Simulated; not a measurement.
# V2CuO6 (P-1): the volume at zero pressure

Aim: the volume at which the pressure of V2CuO6 (P-1) vanishes.

Method: DFT PBE, scalar-relativistic, plane waves, PAW.

### Step 1. Starting point

The structure is triclinic, space group P-1 (No. 2). Conventional cell: a = 3.546 Å, b = 4.856 Å, c = 6.469 Å, α = 69.25°, β = 86.93°, γ = 70.69°. Around V (site symmetry 1) lie 5 O at 1.67 to 2.07 Å. Cu (site symmetry -1) is surrounded by 4 O at 1.91 to 1.99 Å. Around O (site symmetry 1) lie 1 V at 1.70 Å and 1 Cu at 1.91 Å. O (site symmetry 1) has 1 V at 1.67 Å and 1 Cu at 1.99 Å as nearest neighbours. O (site symmetry 1) has 3 V at 1.85 to 2.07 Å as nearest neighbours.

Coordinates:

```cif
data_structure
_symmetry_space_group_name_H-M 'P 1'
_symmetry_Int_Tables_number 1
_cell_length_a 3.5460
_cell_length_b 4.8560
_cell_length_c 6.4687
_cell_angle_alpha 69.254
_cell_angle_beta 86.934
_cell_angle_gamma 70.693
_cell_volume 98.05
loop_
_atom_site_label
_atom_site_type_symbol
_atom_site_fract_x
_atom_site_fract_y
_atom_site_fract_z
_atom_site_occupancy
V1 V 0.17454 0.61802 0.15336 1
V2 V 0.82546 0.38198 0.84664 1
Cu1 Cu 0.00000 0.00000 0.50000 1
O1 O 0.02253 0.94438 0.22187 1
O2 O 0.97747 0.05562 0.77813 1
O3 O 0.28197 0.31101 0.39079 1
O4 O 0.71803 0.68899 0.60921 1
O5 O 0.31291 0.38640 0.93146 1
O6 O 0.68709 0.61360 0.06854 1
```

Starting moments: Cu 1.00 μB.

### Step 2. First run, at the start cell

File input.yaml:

```yaml
crystal:
  lattice:
    - [3.5459578749, 0.0, 0.0]
    - [1.6054994799, 4.5828623718, 0.0]
    - [0.3459698733, 2.3066769483, 6.0335591422]
  atoms:
    - { symbol: V, position: [0.17454465, 0.61801563, 0.15335912] }
    - { symbol: V, position: [0.82545535, 0.38198437, 0.84664088] }
    - { symbol: Cu, position: [0.0, 0.0, 0.5], spin: 1.0 }
    - { symbol: O, position: [0.0225329, 0.9443848, 0.22187274] }
    - { symbol: O, position: [0.9774671, 0.0556152, 0.77812726] }
    - { symbol: O, position: [0.28197128, 0.31100899, 0.3907906] }
    - { symbol: O, position: [0.71802872, 0.68899101, 0.6092094] }
    - { symbol: O, position: [0.31290606, 0.38639778, 0.93145596] }
    - { symbol: O, position: [0.68709394, 0.61360222, 0.06854404] }
basis:
  ecutwfc: 420
  ecutrho_ratio: 4
kpoints:
  mp_grid: { grid: [8, 6, 4] }
hamiltonian:
  xc: pbe
  pseudopotentials: { kind: paw, frozen_core: stored }
scf:
  occupations: { method: gaussian, width: 0.05 }
output:
  forces: true
  stress: true
  eigenvalues: true
  populations: true
magnetization:
  spin_polarized: true
relax:
  f_tol: 0.01
  max_steps: 60
  cell: { stress_tol: 0.04 }
```

Started as:

```
$ dft run input.yaml --threads 4 --pin off --max-ram 10240MiB --backend cpu --events-out ev --progress --plain --runs-dir out
```

What it wrote:

```text
Warning: RAYON_NUM_THREADS=4 ignored (pool sized by the plan → 4); use --threads N
Engine: dft, x86_64-unknown-linux-gnu
Pseudopotentials: kind: paw
Pseudopotential: V, paw, valence charge 13, recommended cutoff 420 eV (normal), V.paw
Pseudopotential: Cu, paw, valence charge 19, recommended cutoff 420 eV (normal), Cu.paw
Pseudopotential: O, paw, valence charge 6, recommended cutoff 420 eV (normal), O.paw
Functional definition: PBE
  parameter kappa = 0.804
  parameter beta = 0.06672455060314922
  exchange = pbe_x(kappa = kappa, mu = beta*pi^2/3)
  correlation = pbe_c(beta = beta)
Crystal: 9 atoms, lattice volume = 98.049 Å³
Basis set: ecut = 420 eV, 1909 PW (Γ), exchange–correlation on 48×72×90 points (8 copies of the dense FFT grid, shifted against one another)
Bands: 50, of which v1, the nominal top of the filled ones, is band 41 counted from 1 (40 counted from 0)
Symmetry: 2 space group operations
Space group: P-1 (ITA 2), of the structure as read, at distance tolerance 4.6e-5 Å
Magnetic group: BNS 2.4 (UNI 4), of the structure as read, at distance tolerance 4.6e-5 Å
k-points: 100 of 192
Non-local potential: V, projectors of the file, l = 0: 3, l = 1: 2, l = 2: 3, l = 3: 1
Non-local potential: Cu, projectors of the file, l = 0: 3, l = 1: 2, l = 2: 3, l = 3: 1
Non-local potential: O, projectors of the file, l = 0: 2, l = 1: 2, l = 2: 1
PAW form: soft (Blöchl's): semilocal exchange-correlation on the pseudo side does not see the compensation charge
PAW one-centre angular grid: V, 590 points (default); XC on 64 Gauss nodes
PAW one-centre angular grid: Cu, 590 points (default); XC on 64 Gauss nodes
PAW one-centre angular grid: O, 110 points (default); XC on 64 Gauss nodes
Initial density: superposition of atomic densities (chi_scale 0.1, normalization cell, long waves kept (reshape's long-wave potential 0.07 eV rms))
Starting moments: Σ|m| = 1 μB on 1 of 9 sites
Initial wavefunctions: pseudopotential atomic-orbital guess
Functional: x = pbe(κ = 0.804, μ = 0.2195149727645171), c = pbe(β = 0.06672455060314922)
SCF iter   1: F=—  HF=-15857.672105 eV  |F-HF|=—  |Δ(HF+E_count)|=         —  Δρ=5.12e-2 (↑4.25e-2 ↓5.12e-2)  dr2=7.90e0  dr2_m=6.30e-1  M=0.721 μB ∫|m|=0.744 μB  β_m=0.30  ethr=3.10e-3  ⟨swp⟩=6.1  Hψ=34390  notcnv=0
preconditioner: auto → Kerker (q_TF=auto, 2.643 Å⁻¹)  [metal: Δε(μ)=0.003 eV  Ē_g=8.885 eV  σ=0.050 eV  W_gap=0.03  n_scr=26 (ndim 8)  ℏωp=28.3 eV  f_vac=0.007  D(μ)=3.24/eV (n_scr^D=24)]
spin=Collinear: Kerker preconditioning applied to the charge; magnetization (m = ρ↑ − ρ↓) channel mixes plain (no charge-response kernel on spin).
SCF iter   2: F=—  HF=-15857.074594 eV  |F-HF|=—  |Δ(HF+E_count)|=   5.98e-1  Δρ=2.90e-2 (↑2.76e-2 ↓2.90e-2)  dr2=2.31e0  dr2_m=1.59e-1  M=0.912 μB ∫|m|=0.937 μB  β_m=0.30  ethr=3.10e-3  ⟨swp⟩=2.0  Hψ=12902  notcnv=0  defer=559
SCF iter   3: F=—  HF=-15856.924745 eV  |F-HF|=—  |Δ(HF+E_count)|=   1.50e-1  Δρ=1.96e-2 (↑1.90e-2 ↓1.96e-2)  dr2=1.40e0  dr2_m=8.07e-2  M=0.937 μB ∫|m|=0.965 μB  β_m=0.30  ethr=2.85e-3  ⟨swp⟩=2.0  Hψ=10754  notcnv=0  defer=559
SCF iter   4: F=—  HF=-15856.796746 eV  |F-HF|=—  |Δ(HF+E_count)|=   1.28e-1  Δρ=9.65e-3 (↑9.65e-3 ↓9.63e-3)  dr2=1.37e-1  dr2_m=4.00e-2  M=0.972 μB ∫|m|=1.005 μB  β_m=0.30  ethr=1.73e-3  ⟨swp⟩=2.2  Hψ=15572  notcnv=0  defer=559
SCF iter   5: F=—  HF=-15856.810279 eV  |F-HF|=—  |Δ(HF+E_count)|=   1.35e-2  Δρ=7.29e-3 (↑7.29e-3 ↓5.75e-3)  dr2=7.46e-2  dr2_m=1.76e-2  M=0.991 μB ∫|m|=1.028 μB  β_m=1.00  ethr=1.69e-4  ⟨swp⟩=3.0  Hψ=17080  notcnv=0  defer=553
SCF iter   6: F=—  HF=-15856.823688 eV  |F-HF|=—  |Δ(HF+E_count)|=   1.34e-2  Δρ=3.08e-3 (↑2.88e-3 ↓3.08e-3)  dr2=2.52e-2  dr2_m=4.66e-4  M=0.997 μB ∫|m|=1.050 μB  β_m=0.30  ethr=9.21e-5  ⟨swp⟩=2.4  Hψ=15508  notcnv=0  defer=553
SCF iter   7: F=—  HF=-15856.838018 eV  |F-HF|=—  |Δ(HF+E_count)|=   1.43e-2  Δρ=2.12e-3 (↑1.78e-3 ↓2.12e-3)  dr2=1.10e-2  dr2_m=3.72e-4  M=0.998 μB ∫|m|=1.051 μB  β_m=0.30  ethr=3.11e-5  ⟨swp⟩=2.0  Hψ=15473  notcnv=0  defer=553
Mixer restart at iter 7: flushing history
spin-set hold released at iteration 7 (site moments contracting): the magnetisation degrees of freedom join the quasi-Newton model from the next iteration; the mixer history was flushed
SCF iter   8: F=—  HF=-15856.842090 eV  |F-HF|=—  |Δ(HF+E_count)|=   4.07e-3  Δρ=1.36e-3 (↑1.36e-3 ↓1.24e-3)  dr2=5.82e-3  dr2_m=1.68e-4  M=0.999 μB ∫|m|=1.052 μB  β_m=0.62  ethr=1.36e-5  ⟨swp⟩=1.5  Hψ=10760  notcnv=0  defer=551
SCF iter   9: F=—  HF=-15856.848745 eV  |F-HF|=—  |Δ(HF+E_count)|=   6.65e-3  Δρ=1.95e-3 (↑1.25e-3 ↓1.95e-3)  dr2=1.01e-2  dr2_m=1.45e-4  M=1.000 μB ∫|m|=1.054 μB  β_m=0.50  ethr=7.19e-6  ⟨swp⟩=2.0  Hψ=17273  notcnv=0  defer=551
SCF iter  10: F=—  HF=-15856.847932 eV  |F-HF|=—  |Δ(HF+E_count)|=   8.13e-4  Δρ=4.14e-4 (↑2.96e-4 ↓4.14e-4)  dr2=1.04e-3  dr2_m=2.13e-5  M=1.000 μB ∫|m|=1.055 μB  β_m=0.75  ethr=7.19e-6  ⟨swp⟩=2.0  Hψ=14766  notcnv=0  defer=551
SCF iter  11: F=—  HF=-15856.848252 eV  |F-HF|=—  |Δ(HF+E_count)|=   3.20e-4  Δρ=3.23e-4 (↑3.23e-4 ↓2.65e-4)  dr2=4.58e-4  dr2_m=1.48e-6  M=1.000 μB ∫|m|=1.055 μB  β_m=0.81  ethr=1.28e-6  ⟨swp⟩=2.0  Hψ=13816  notcnv=0  defer=551
SCF iter  12: F=—  HF=-15856.848446 eV  |F-HF|=—  |Δ(HF+E_count)|=   1.94e-4  Δρ=6.04e-4 (↑4.69e-4 ↓6.04e-4)  dr2=1.15e-3  dr2_m=1.03e-5  M=1.000 μB ∫|m|=1.056 μB  β_m=0.62  ethr=5.65e-7  ⟨swp⟩=2.0  Hψ=17580  notcnv=0  defer=551  recentre
SCF iter  13: F=—  HF=-15856.848318 eV  |F-HF|=—  |Δ(HF+E_count)|=   1.28e-4  Δρ=2.28e-4 (↑2.05e-4 ↓2.28e-4)  dr2=2.08e-4  dr2_m=1.27e-6  M=1.000 μB ∫|m|=1.056 μB  β_m=0.53  ethr=5.65e-7  ⟨swp⟩=2.0  Hψ=17620  notcnv=0  defer=551
SCF iter  14: F=—  HF=-15856.848318 eV  |F-HF|=—  |Δ(HF+E_count)|=   2.41e-7  Δρ=1.23e-4 (↑5.77e-5 ↓1.23e-4)  dr2=2.89e-5  dr2_m=1.55e-6  M=1.000 μB ∫|m|=1.056 μB  β_m=0.77  ethr=2.57e-7  ⟨swp⟩=2.1  Hψ=12723  notcnv=0  defer=551
SCF iter  15: F=—  HF=-15856.848370 eV  |F-HF|=—  |Δ(HF+E_count)|=   5.11e-5  Δρ=6.45e-5 (↑3.34e-5 ↓6.45e-5)  dr2=8.20e-6  dr2_m=2.95e-7  M=1.000 μB ∫|m|=1.056 μB  β_m=0.86  ethr=3.56e-8  ⟨swp⟩=2.7  Hψ=13970  notcnv=0  defer=551
SCF iter  16: F=—  HF=-15856.848368 eV  |F-HF|=—  |Δ(HF+E_count)|=   1.07e-6  Δρ=1.17e-5 (↑1.00e-5 ↓1.17e-5)  dr2=7.85e-7  dr2_m=1.08e-8  M=1.000 μB ∫|m|=1.056 μB  β_m=0.93  ethr=1.01e-8  ⟨swp⟩=2.0  Hψ=13267  notcnv=0  defer=551
SCF iter  17: F=—  HF=-15856.848369 eV  |F-HF|=—  |Δ(HF+E_count)|=   1.86e-7  Δρ=1.74e-5 (↑1.44e-5 ↓1.74e-5)  dr2=8.10e-7  dr2_m=1.01e-8  M=1.000 μB ∫|m|=1.056 μB  β_m=0.93  ethr=9.70e-10  ⟨swp⟩=2.0  Hψ=14826  notcnv=0  defer=551
SCF iter  18: F=—  HF=-15856.848369 eV  |F-HF|=—  |Δ(HF+E_count)|=   2.80e-8  Δρ=1.24e-5 (↑1.11e-5 ↓1.24e-5)  dr2=5.77e-7  dr2_m=4.37e-9  M=1.000 μB ∫|m|=1.056 μB  β_m=0.74  ethr=9.70e-10  ⟨swp⟩=2.0  Hψ=14905  notcnv=0  defer=551
SCF iter  19: F=-15856.848369 eV  HF=-15856.848369 eV  |F-HF|=2.02e-8  |Δ(HF+E_count)|=   4.89e-8  Δρ=2.63e-6 (↑2.17e-6 ↓2.63e-6)  dr2=3.85e-8  dr2_m=2.29e-10  M=1.000 μB ∫|m|=1.056 μB  ethr=1.23e-10  ⟨swp⟩=8.4  Hψ=37659  notcnv=0
SCF 1 converged in 19 iterations: F = -15856.848369 eV  dr2 = 3.85e-8
relax step   1: F+E_penalty+E_count = -15856.84836852 eV  Δ(F+E_penalty+E_count) = +0.000e0 eV  max|allowed force component| = 1.641e-1 eV/Å  Δτ_max = 0.0000 Å  P = +3.962 GPa  Ω = 98.049 Å³  (19 SCF iters, dr2 threshold 1.00e-7 eV, accepted)
[... from here on, the SCF cycles and remarks between the steps are left out, and one step in 2 is shown ...]
relax step   2: F+E_penalty+E_count = -15856.88537316 eV  Δ(F+E_penalty+E_count) = -3.700e-2 eV  max|allowed force component| = 2.919e-1 eV/Å  Δτ_max = 0.0279 Å  P = +1.091 GPa  Ω = 100.658 Å³  energy of the carried Pulay correction = -1.214e-2 eV  (10 SCF iters, dr2 threshold 9.00e-7 eV, accepted)
relax step   4: F+E_penalty+E_count = -15856.91986301 eV  Δ(F+E_penalty+E_count) = -2.091e-2 eV  max|allowed force component| = 4.192e-1 eV/Å  Δτ_max = 0.0762 Å  P = -0.828 GPa  Ω = 105.185 Å³  energy of the carried Pulay correction = -3.248e-2 eV  (10 SCF iters, dr2 threshold 9.00e-7 eV, accepted)
relax step   6: F+E_penalty+E_count = -15856.93200789 eV  Δ(F+E_penalty+E_count) = -1.214e-2 eV  max|allowed force component| = 7.169e-2 eV/Å  Δτ_max = 0.0473 Å  P = -0.016 GPa  Ω = 106.139 Å³  energy of the carried Pulay correction = -3.665e-2 eV  (17 SCF iters, accepted)
relax step   8: F+E_penalty+E_count = -15856.93206027 eV  Δ(F+E_penalty+E_count) = -1.238e-3 eV  max|allowed force component| = 6.215e-2 eV/Å  Δτ_max = 0.0093 Å  P = +0.080 GPa  Ω = 107.045 Å³  energy of the carried Pulay correction = -4.057e-2 eV  (7 SCF iters, dr2 threshold 6.98e-7 eV, accepted)
relax step  10: F+E_penalty+E_count = -15856.93344433 eV  Δ(F+E_penalty+E_count) = -3.852e-4 eV  max|allowed force component| = 8.711e-3 eV/Å  Δτ_max = 0.0098 Å  P = +0.007 GPa  Ω = 107.130 Å³  energy of the carried Pulay correction = -4.094e-2 eV  (7 SCF iters, dr2 threshold 4.41e-7 eV, accepted)
relax step  12: F+E_penalty+E_count = -15856.93335097 eV  Δ(F+E_penalty+E_count) = +1.693e-4 eV  max|allowed force component| = 3.040e-3 eV/Å  Δτ_max = 0.0010 Å  P = -0.012 GPa  Ω = 107.167 Å³  energy of the carried Pulay correction = -4.110e-2 eV  (7 SCF iters, dr2 threshold 7.04e-9 eV, accepted)
relax step  14: F+E_penalty+E_count = -15857.06666969 eV  Δ(F+E_penalty+E_count) = -3.038e-2 eV  max|allowed force component| = 6.713e-2 eV/Å  Δτ_max = 0.1132 Å  P = +2.061 GPa  Ω = 109.406 Å³  energy of the carried Pulay correction = -1.068e-2 eV  (9 SCF iters, dr2 threshold 9.00e-7 eV, accepted)
relax step  16: F+E_penalty+E_count = -15857.03206292 eV  Δ(F+E_penalty+E_count) = +2.449e-2 eV  max|allowed force component| = 5.738e-1 eV/Å  Δτ_max = 0.0748 Å  P = +1.254 GPa  Ω = 116.534 Å³  energy of the carried Pulay correction = -5.861e-2 eV  (9 SCF iters, dr2 threshold 9.00e-7 eV, rejected (line search))
relax step  18: F+E_penalty+E_count = -15857.07236756 eV  Δ(F+E_penalty+E_count) = +5.305e-6 eV  max|allowed force component| = 3.083e-2 eV/Å  Δτ_max = 0.0129 Å  P = +0.026 GPa  Ω = 115.469 Å³  energy of the carried Pulay correction = -4.988e-2 eV  (6 SCF iters, dr2 threshold 9.00e-7 eV, accepted)
relax step  20: F+E_penalty+E_count = -15857.07179033 eV  Δ(F+E_penalty+E_count) = +1.708e-4 eV  max|allowed force component| = 2.331e-3 eV/Å  Δτ_max = 0.0032 Å  P = +0.000 GPa  Ω = 115.552 Å³  energy of the carried Pulay correction = -5.054e-2 eV  (10 SCF iters, dr2 threshold 6.12e-9 eV, accepted)
relax step  22: F+E_penalty+E_count = -15857.15763452 eV  Δ(F+E_penalty+E_count) = -4.667e-3 eV  max|allowed force component| = 8.221e-2 eV/Å  Δτ_max = 0.0338 Å  P = -0.161 GPa  Ω = 117.967 Å³  energy of the carried Pulay correction = -1.071e-2 eV  (9 SCF iters, dr2 threshold 9.00e-7 eV, accepted)
relax step  24: F+E_penalty+E_count = -15857.15613637 eV  Δ(F+E_penalty+E_count) = -2.308e-3 eV  max|allowed force component| = 1.171e-1 eV/Å  Δτ_max = 0.0247 Å  P = -0.119 GPa  Ω = 119.975 Å³  energy of the carried Pulay correction = -2.109e-2 eV  (9 SCF iters, dr2 threshold 6.72e-7 eV, accepted)
relax step  26: F+E_penalty+E_count = -15857.15808564 eV  Δ(F+E_penalty+E_count) = +3.000e-4 eV  max|allowed force component| = 6.307e-3 eV/Å  Δτ_max = 0.0039 Å  P = -0.033 GPa  Ω = 119.848 Å³  energy of the carried Pulay correction = -2.038e-2 eV  (8 SCF iters, dr2 threshold 5.79e-8 eV, accepted)
relax step  28: F+E_penalty+E_count = -15857.18417249 eV  Δ(F+E_penalty+E_count) = +2.210e-3 eV  max|allowed force component| = 2.434e-2 eV/Å  Δτ_max = 0.0429 Å  P = +0.070 GPa  Ω = 121.330 Å³  energy of the carried Pulay correction = -6.080e-3 eV  (9 SCF iters, dr2 threshold 6.71e-7 eV, accepted)
relax step  30: F+E_penalty+E_count = -15857.18323756 eV  Δ(F+E_penalty+E_count) = -4.658e-4 eV  max|allowed force component| = 3.630e-3 eV/Å  Δτ_max = 0.0025 Å  P = -0.013 GPa  Ω = 121.649 Å³  energy of the carried Pulay correction = -7.474e-3 eV  (7 SCF iters, dr2 threshold 3.35e-8 eV, accepted)
relax step  32: F+E_penalty+E_count = -15857.19069685 eV  Δ(F+E_penalty+E_count) = +1.210e-3 eV  max|allowed force component| = 5.524e-3 eV/Å  Δτ_max = 0.0086 Å  P = +0.009 GPa  Ω = 122.071 Å³  energy of the carried Pulay correction = -1.651e-3 eV  (9 SCF iters, dr2 threshold 7.88e-8 eV, accepted)
relax step  34: F+E_penalty+E_count = -15857.19266654 eV  Δ(F+E_penalty+E_count) = -2.556e-3 eV  max|allowed force component| = 2.501e-3 eV/Å  Δτ_max = 0.0000 Å  P = +0.010 GPa  Ω = 122.228 Å³  stress off target by 6.22e-2 GPa  SCF on the basis re-selected at this cell (its energy is not comparable with the rows above)  (8 SCF iters)
relax step  36: F+E_penalty+E_count = -15857.19266885 eV  Δ(F+E_penalty+E_count) = -6.944e-4 eV  max|allowed force component| = 4.228e-3 eV/Å  Δτ_max = 0.0000 Å  P = -0.009 GPa  Ω = 122.421 Å³  stress off target by 2.32e-2 GPa  SCF on the basis re-selected at this cell (its energy is not comparable with the rows above)  (8 SCF iters)
[... 1 line left out ...]
SCF converged after 8 iterations
Magnetization: 1.0000 μB (41.0000 up, 40.0000 down)
Absolute magnetization: 1.0602 μB (∫|ρ↑−ρ↓|, with the PAW one-centre terms)
Spin contamination: 0.0022 ħ² per cell (⟨S²⟩ above its minimum at these occupations)
Per-site moments (μB) at R_I (Å): [(0.03337460550003955, 0.6861278373284037), (0.033374605500039636, 0.6861278373284032), (0.5760913148652568, 0.7875840719031861), (0.062517450340802, 0.6861278373284037), (0.06251745034080204, 0.6861278373284032), (0.06973401153748299, 0.6904380885995192), (0.06973401153748313, 0.6904380885995203), (0.007935230877473309, 0.7807326007306558), (0.00793523087747342, 0.7807326007306558)]
Free energy (F): -15857.192669 eV
Harris-Foulkes:  -15857.192669 eV  (|F-HF|=1.82e-12)
Internal energy: -15857.192669 eV  (E = F + TS)
E sigma→0 (E₀):  -15857.192669 eV
Fermi energy:    5.251255 eV
--- Per-component energies (eV) ---
  E_band       = -1300.117150
  E_kinetic    = 2011.514067
  E_local      = -11995.637857  (includes V_loc(G=0)·N_el)
  E_nonlocal   = 572.512383
  E_hartree    = 5078.169640
  E_xc         = -788.248962
  E_vxc        = -1004.248153  (∫ρ·V_xc dr)
  E_paw        = -4824.627705  (= ΣΔE_a)
  E_vpaw       = -1040.612390  (= ΣTr[D̂ρ^β])
  E_aug_tail   = 0.015433  (compensation charges beyond the density's cutoff)
  E_ewald      = -5910.889668
  E_smearing   = -0.000000  (= −TS)
  E_closure    = -0.000000  (closes the sum)
  Σ components = -15857.192669   (vs F -15857.192669, Δ=0.00e0)
--- Forces (eV/Å), atoms counted from 1 ---
  atom   1  V     -0.00103264     0.00085519     0.00422822
  atom   2  V      0.00103264    -0.00085519    -0.00422822
  atom   3  Cu     0.00000000     0.00000000     0.00000000
  atom   4  O      0.00009716     0.00259357     0.00225486
  atom   5  O     -0.00009716    -0.00259357    -0.00225486
  atom   6  O     -0.00121614    -0.00086346    -0.00055441
  atom   7  O      0.00121614     0.00086346     0.00055441
  atom   8  O     -0.00032101     0.00108702     0.00030427
  atom   9  O      0.00032101    -0.00108702    -0.00030427
  max |Σ_I F_I| component: 0.00e0 eV/Å
--- Stress (GPa, compression-positive) ---
        0.001658      -0.012182       0.008666
       -0.012182      -0.015534      -0.007739
        0.008666      -0.007739      -0.012759
  P = ⅓ Tr σ = -0.0089 GPa (-0.089 kbar)
--- Band table (eV; the first three rows and the last of 200) ---
[... 4 lines left out ...]
--- Relaxed structure (30 steps of the walk, 28 accepted, 6 SCFs on fresh bases) ---
  F+E_penalty+E_count = -15857.19266885 eV   max|allowed force component| = 4.228e-3 eV/Å   (the final SCF, on the basis selected at the relaxed cell)
  cell:  # Å, volume = 122.4215 Å³
    - [3.6272245461748507, -0.14952308364429132, 0.10549631858967985]
    - [1.449048068220555, 4.866983494432953, -0.5517109908678937]
    - [0.4361380756472083, 1.6799294065402393, 6.658575351203672]
  atoms:
    - { symbol: V, position: [0.21738498770366493, 0.5211708580029136, 0.18422157975815845] }
    - { symbol: V, position: [0.7826150122963352, 0.47882914199708637, 0.8157784202418416] }
    - { symbol: Cu, position: [3.469446951953614e-18, 0.0, 0.49999999999999994] }
    - { symbol: O, position: [0.0993475044303325, 0.819470672163964, 0.2705611859101309] }
    - { symbol: O, position: [0.9006524955696672, 0.18052932783603656, 0.7294388140898689] }
    - { symbol: O, position: [0.2671058135524886, 0.26786413260947317, 0.3712400659412297] }
    - { symbol: O, position: [0.7328941864475108, 0.7321358673905276, 0.6287599340587702] }
    - { symbol: O, position: [0.26458000910768614, 0.504467602620136, 0.8937448697942106] }
    - { symbol: O, position: [0.7354199908923138, 0.49553239737986376, 0.1062551302057893] }
--- Löwdin populations: 9 sites ---
  site symbol       q [e]    m [muB]
     0      V     11.6041     0.0438
     1      V     11.6041     0.0438
     2     Cu     17.7695     0.5171
     3      O      6.5673     0.0875
     4      O      6.5673     0.0875
     5      O      6.5975     0.0945
     6      O      6.5975     0.0945
     7      O      6.6941     0.0103
     8      O      6.6941     0.0103
  spilling = 0.003757 (of n_electrons = 81.000000)
```

Wall time 30 min (4 threads of AMD EPYC (Zen 3), shared host); peak memory 1.2 GiB.

The relaxation, one step in 2:

| step | energy from step 1 (meV/atom) | largest force component (eV/Å) | pressure (GPa) | volume (Å³/atom) |
| --- | --- | --- | --- | --- |
| 1 | 0.0 | 0.164 | 3.96 | 10.894 |
| 3 | -5.6 | 0.165 | -0.42 | 11.436 |
| 5 | -5.5 | 0.666 | 0.03 | 12.064 |
| 7 | -9.2 | 0.106 | 0.03 | 11.892 |
| 9 | -9.4 | 0.029 | 0.16 | 11.895 |
| 11 | -9.5 | 0.004 | 0.02 | 11.903 |
| 13 | -20.9 | 0.005 | 1.39 | 11.907 |
| 15 | -23.1 | 0.330 | -1.33 | 12.804 |
| 17 | -24.9 | 0.125 | -0.38 | 12.809 |
| 19 | -24.8 | 0.008 | -0.01 | 12.836 |
| 21 | -33.8 | 0.003 | 0.42 | 12.839 |
| 23 | -33.9 | 0.074 | -0.16 | 13.350 |
| 25 | -34.4 | 0.024 | 0.11 | 13.309 |
| 27 | -37.6 | 0.007 | 0.09 | 13.316 |
| 29 | -37.2 | 0.017 | -0.06 | 13.527 |
| 31 | -38.2 | 0.004 | 0.02 | 13.517 |
| 33 | -38.0 | 0.003 | 0.00 | 13.581 |
| 35 | -38.2 | 0.004 | -0.01 | 13.602 |
| 36 | -38.3 | 0.004 | -0.01 | 13.602 |

Step 1 is the start. Steps 5, 16 were tried and not accepted. Steps 13, 21, 27, 31, 34 repeat a cell on a basis chosen anew, so the energy can jump there without a move. Step 36 repeats the geometry before it on a plane-wave basis chosen anew for the final cell, which shifts the energy by -0.1 meV/atom. The run keeps the 2 symmetry operations that it found, so it can't reach a distortion that breaks them.

This gives: volume 13.602 Å³/atom, pressure -0.01 GPa, mesh gap 0.69 eV, moments in the atoms' spheres Cu 0.58; O 0.06, 0.07 μB.

(Continued in part 2 of 2.)
